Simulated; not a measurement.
A first try at a check of PAW against all-electron LAPW of SnCl, space group P6_3mc, using the program, Python API.

`paw_lapw_sncl.py`:
```python
"""Checking the PAW result for SnCl with LAPW."""

import dft as az
from ase import Atoms
import numpy as np

config = {
    "functional": "lda",
    "occupations": "methfessel_paxton",
    "sigma": 0.1,
    "scf_tol": 1e-09,
}


def count_gap(report):
    # lowest empty less highest filled band, counting bands; zero where they overlap
    return max(report.get("gap_by_band_count_ev") or 0.0, 0.0)

atoms = Atoms(
    ["Sn", "Sn", "Cl", "Cl"],
    scaled_positions=[
        [1 / 3, 2 / 3, 0.32051],
        [2 / 3, 1 / 3, 0.82051],
        [1 / 3, 2 / 3, 0.054491],
        [2 / 3, 1 / 3, 0.554491],
    ],
    cell=[
        [3.4975457, 0.0, 0.0],
        [-1.74877285, 3.02896343, 0.0],
        [0.0, 0.0, 10.062209],
    ],
    pbc=True,
)
xtal = az.Crystal.from_ase(atoms)

calculation = xtal.calculation()
calculation = calculation.functional(config["functional"])
calculation = calculation.kpoints(4, 4)
calculation = calculation.occupations(config["occupations"], width=config["sigma"])
calculation = calculation.scf(tolerance=config["scf_tol"])
calculation = calculation.stress()
calculation = calculation.forces()
calculation = calculation.band_table()
variants = {
    "PAW": calculation.pseudopotentials("paw"),
    "LAPW": calculation.pseudopotentials("all_electron", lapw=True),
}
# totals differ by the cores that each treatment holds, so compare what does not depend on them
rows = []
for label, variant in variants.items():
    summary = variant.run(threads=1).report
    levels = np.array(summary["eigenvalues_ev"][0]) - summary["fermi_energy_ev"]
    print(label, "levels at the first k-point near E_F:", np.round(levels[np.abs(levels) < 5], 3))
    rows.append((label, summary["n_electrons"], np.trace(summary["stress_gpa"]) / 3, float(np.abs(summary["forces_ev_ang"]).max()), count_gap(summary)))
lines = [",".join(["treatment", "electrons in bands", "P GPa", "max force component eV/A", "gap by band count eV"])] + [",".join(f"{v:.4f}" if isinstance(v, float) else str(v) for v in row) for row in rows]
print("\n".join(lines))
with open("paw_lapw.csv", "w") as handle:
    handle.write("\n".join(lines) + "\n")
```

```console
$ python paw_lapw_sncl.py
Traceback (most recent call last):
  File "paw_lapw_sncl.py", line 38, in <module>
    calculation = calculation.kpoints(4, 4)
  ...
dft.errors.InputError: .kpoints: what is read by position is the divisions, one whole number for all three axes or three, or the one word "gamma", got (4, 4). The rest is named: spacing=, density=, length=, shift= (mesh steps: half a step is 0.5), center=, and points= for k-points listed one by one  [kpoints.mp_grid.grid]
```
(Library frames cut from the traceback.)

Why does it end like this?

The fault: the mesh has two divisions, not one or three. The correction:

`paw_lapw_sncl.py`:
```python
"""Checking the PAW result for SnCl with LAPW."""

import dft as az
from ase import Atoms
import numpy as np

config = {
    "functional": "lda",
    "mesh": (8, 8, 3),
    "occupations": "methfessel_paxton",
    "sigma": 0.1,
    "scf_tol": 1e-09,
}


def count_gap(report):
    # lowest empty less highest filled band, counting bands; zero where they overlap
    return max(report.get("gap_by_band_count_ev") or 0.0, 0.0)

atoms = Atoms(
    ["Sn", "Sn", "Cl", "Cl"],
    scaled_positions=[
        [1 / 3, 2 / 3, 0.32051],
        [2 / 3, 1 / 3, 0.82051],
        [1 / 3, 2 / 3, 0.054491],
        [2 / 3, 1 / 3, 0.554491],
    ],
    cell=[
        [3.4975457, 0.0, 0.0],
        [-1.74877285, 3.02896343, 0.0],
        [0.0, 0.0, 10.062209],
    ],
    pbc=True,
)
xtal = az.Crystal.from_ase(atoms)

calculation = xtal.calculation()
calculation = calculation.functional(config["functional"])
calculation = calculation.kpoints(mesh=config["mesh"])
calculation = calculation.occupations(config["occupations"], width=config["sigma"])
calculation = calculation.scf(tolerance=config["scf_tol"])
calculation = calculation.stress()
calculation = calculation.forces()
calculation = calculation.band_table()
variants = {
    "PAW": calculation.pseudopotentials("paw"),
    "LAPW": calculation.pseudopotentials("all_electron", lapw=True),
}
# totals differ by the cores that each treatment holds, so compare what does not depend on them
rows = []
for label, variant in variants.items():
    summary = variant.run(threads=1).report
    levels = np.array(summary["eigenvalues_ev"][0]) - summary["fermi_energy_ev"]
    print(label, "levels at the first k-point near E_F:", np.round(levels[np.abs(levels) < 5], 3))
    rows.append((label, summary["n_electrons"], np.trace(summary["stress_gpa"]) / 3, float(np.abs(summary["forces_ev_ang"]).max()), count_gap(summary)))
lines = [",".join(["treatment", "electrons in bands", "P GPa", "max force component eV/A", "gap by band count eV"])] + [",".join(f"{v:.4f}" if isinstance(v, float) else str(v) for v in row) for row in rows]
print("\n".join(lines))
with open("paw_lapw.csv", "w") as handle:
    handle.write("\n".join(lines) + "\n")
```

The mended script runs so:

Running `python paw_lapw_sncl.py` prints:
```text
DeckWarning: basis.ecutwfc = 420 eV, auto-derived from the records' recommended cutoffs: set by Sn (normal level)
DeckWarning: output.stress: scf.convergence.dr2_threshold = 1e-9 eV is looser than the 4e-10 eV advised for a printed stress (1e-10 eV for each atom of the cell: 4). What an SCF threshold leaves in a [...]
PAW levels at the first k-point near E_F: [-1.611 -1.434 -1.434 -1.367 -1.367  0.845  4.172]
LAPW levels at the first k-point near E_F: [-1.611 -1.434 -1.434 -1.367 -1.367  0.846  4.172]
treatment,electrons in bands,P GPa,max force component eV/A,gap by band count eV
PAW,42.0000,-4.2665,0.0921,0.0000
LAPW,74.0000,-4.2622,0.0918,0.0000
```
(Warnings from the package without file and line, shortened.)

Caveats:
- The computed bands are complete only to about 4.0 eV above the Fermi level.
- For a metal this k-point mesh is coarse: on a finer one energies can move by several to tens of meV an atom and pressures by half a GPa or more, differences at one mesh by less.
- A gap by band count of zero or less means overlapping bands, a metal.
- This cell is a computed structure, which may not be the phase found in nature.
- Gaps and levels are Kohn-Sham values on a finite set of k-points, without spin-orbit coupling.
- Pressure is positive in compression; the treatments may keep other shells as core, so totals and counts of electrons can differ.
- Run time: 89 s on 1 thread of Arm Neoverse N1, on a shared host, peak memory 0.56 GiB.
